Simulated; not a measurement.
# Na2Cl (Cmmm): test of the smearing width

A script is to give a test of the smearing width; the system is Na2Cl (Cmmm).

Computed with the Python package of the program. Level of theory: DFT r2SCAN, plane waves, PAW.

## 1. The structure

The structure is orthorhombic, space group Cmmm (No. 65). Conventional cell: a = 6.432 Å, b = 13.264 Å, c = 4.027 Å, α = 90.00°, β = 90.00°, γ = 90.00°. Na (site symmetry mmm) has 4 Na at 3.29 Å as nearest neighbours. Na (site symmetry mmm) is surrounded by 4 Cl at 2.92 Å. Around Na (site symmetry m2m) lie 2 Cl at 2.78 Å. Cl (site symmetry m2m) is surrounded by 4 Na at 2.78 to 2.92 Å.

No structure file is read: the coordinates are typed or built in the script.

## 2. Script

Input file na2cl.py:

```python
"""Smearing width test for Na2Cl."""

import logging
import sys

import dft as az
import matplotlib.pyplot as plt

logging.basicConfig(stream=sys.stdout, format="%(levelname)s %(message)s")
log = logging.getLogger("dft_job")
log.setLevel(logging.INFO)

FUNCTIONAL = "r2scan"
KGRID = (5, 5, 7)
BETA = 0.5
TOLERANCE = 1e-09

crystal = (
    az.Lattice.from_parameters(6.431586, 13.263732, 4.027377, alpha=90, beta=90, gamma=90)
    .space_group(65, hermann_mauguin="Cmmm")
    .atom("Na", (0.5, 0.0, 0.0))
    .atom("Na", (0.0, 0.0, 0.5))
    .atom("Na", (0.0, 0.303594, 0.5))
    .atom("Cl", (0.5, 0.340647, 0.0))
    .primitive()
)

job = (
    crystal.calculation()
    .functional(FUNCTIONAL)
    .basis(23 * az.Ry, xc_grid=1)
    .kpoints(*KGRID, shift=0.5)
    .mixing("broyden", beta=BETA)
    .scf(tolerance=TOLERANCE)
    .forces()
    .stress()
)

rows = []
for value in [0.5, 0.3, 0.2, 0.1]:
    rep = job.occupations("gaussian", width=value).run().report
    rows.append((value, rep["free_energy_ev"] / len(rep["lattice"]["sites"]), rep["n_iterations"], sum(rep["stress_gpa"][i][i] for i in range(3)) / 3, max(abs(f) for row in rep["forces_ev_ang"] for f in row), rep["n_kpoints"]))

log.info("  width (eV)   F/atom (eV)    iterations       P (GPa)  max component (eV/A)      k-points")
for row in rows:
    log.info(f"{str(row[0]):>12s}  {row[1]:12.5f}  {row[2]:12d}  {row[3]:12.3f}  {row[4]:20.4f}  {row[5]:12d}")

# the last row is the reference
for row in rows[:-1]:
    shift = 1000 * (row[1] - rows[-1][1])
    log.info(f"{row[0]}: {shift:+.2f} meV/atom" + ("  (within 1 meV)" if abs(shift) < 1 else ""))
plt.figure(figsize=(4.5, 3))
plt.plot([str(row[0]) for row in rows], [1000 * (row[1] - rows[-1][1]) for row in rows], "o-")
plt.xlabel("width (eV)")
plt.ylabel("F - F(last) (meV/atom)")
plt.tight_layout()
plt.savefig("smear.png", dpi=100)
```

## 3. What the engine is handed

The engine receives this input (first run):

```yaml
crystal:
  lattice:
    a: 6.431586
    b: 13.263732
    c: 4.027377
    alpha: 90.0
    beta: 90.0
    gamma: 90.0
  space_group: 65
  setting:
    hermann_mauguin: Cmmm
  atoms:
    - { symbol: Na, position: [0.5, 0.0, 0.0] }
    - { symbol: Na, position: [0.0, 0.0, 0.5] }
    - { symbol: Na, position: [0.0, 0.303594, 0.5] }
    - { symbol: Cl, position: [0.5, 0.340647, 0.0] }
  reduce_to_primitive: true
basis:
  ecutwfc: 312.930941828862
  xc_grid: 1
kpoints:
  mp_grid:
    grid: [5, 5, 7]
    shift: [0.5, 0.5, 0.5]
hamiltonian:
  xc: r2scan
scf:
  convergence:
    dr2_threshold: 1.0e-09
  mixing:
    algorithm: broyden
    beta: 0.5
  occupations:
    method: gaussian
    width: 0.5
output:
  forces: true
  stress: true
```

## 4. Launch

Command:

```
$ python na2cl.py
```

Standard output:

```text
DeckWarning: basis.ecutwfc = 312.930941828862 eV is below the records' recommended 500 eV, and the density's cutoff is lower with it unless basis.ecutrho_ratio is high enough to keep the records' density cutoff: compare with a run at a higher cutoff
DeckWarning: output.stress: scf.convergence.dr2_threshold = 1e-9 eV is looser than the 6e-10 eV advised for a printed stress (1e-10 eV for each atom of the cell: 6). What an SCF threshold leaves in a stress goes as its square root, and in the free energy as the threshold itself, and one threshold admits the most on a [...]
INFO   width (eV)   F/atom (eV)    iterations       P (GPa)  max component (eV/A)      k-points
INFO          0.5   -1354.70010            14        -0.236                0.2050            36
INFO          0.3   -1354.69437            14        -0.279                0.1918            36
INFO          0.2   -1354.69252            15        -0.297                0.1865            36
INFO          0.1   -1354.69121            15        -0.316                0.1797            36
INFO 0.5: -8.89 meV/atom
INFO 0.3: -3.16 meV/atom
INFO 0.2: -1.31 meV/atom
```

(Warnings from the package without file and line, shortened.)

Wall time 28 s (1 thread of Intel Xeon 6975P-C (Granite Rapids), shared host); peak memory 0.52 GiB.

## 5. What changed from run to run

The engine's inputs for the other runs:

Run 2, against run 1:

```diff
@@ -35 +35 @@
-    width: 0.5
+    width: 0.3
```

Run 3, against run 1:

```diff
@@ -35 +35 @@
-    width: 0.5
+    width: 0.2
```

Run 4, against run 1:

```diff
@@ -35 +35 @@
-    width: 0.5
+    width: 0.1
```

## 6. Run by run

The 4 runs, in the order started:

```
run  width (eV)  energy from run 4 (meV/atom)  the same at zero width (meV/atom)  pressure (GPa)  SCF cycles  CPU time (s)
  1         0.5                         -8.89                              -0.18           -0.24          14             7
  2         0.3                         -3.16                              -0.45           -0.28          14           6.1
  3         0.2                         -1.31                              -0.22           -0.30          15           6.7
  4         0.1                          0.00                               0.00           -0.32          15           6.5
```

Energies are free energies F = E - TS of the smeared occupations. 

## 7. Summary of results

```
                              quantity           value
                         runs compared               4
       last run but one, from the last  -1.31 meV/atom
within 5 meV/atom of the last run from             0.3
```

What this shows: Runs 1, 2, 3, 4: each has a cutoff under the recommended one, so what rests on them isn't a property of the system. Going from 0.1 to 0.5 eV changes F by -8.9 meV an atom. With this scheme F falls roughly as the square of the width; the report's estimate for zero width (energy_sigma0_ev) moves by only -0.2 meV. The pressure moves from -0.32 to -0.24 GPa. What to keep in mind:
- The cutoff lies under the one recommended for these potentials.
- Under the recommended cutoff a pressure can be off by several GPa, even in sign.
- For a metal this k-point mesh is coarse: on a finer one energies can move by several to tens of meV an atom and pressures by half a GPa or more, differences at one mesh by less.
- The free energy holds a sizeable smearing term, which stands for no physical temperature.
- The narrowest width needs the finest mesh, so the last row is no converged reference.
- xc_grid=1 is under the default for a meta-GGA and makes forces and stresses depend on the grid.
- Pressure is positive in compression.
- The structure comes from a database of computed cells and needn't be a stable or known phase.
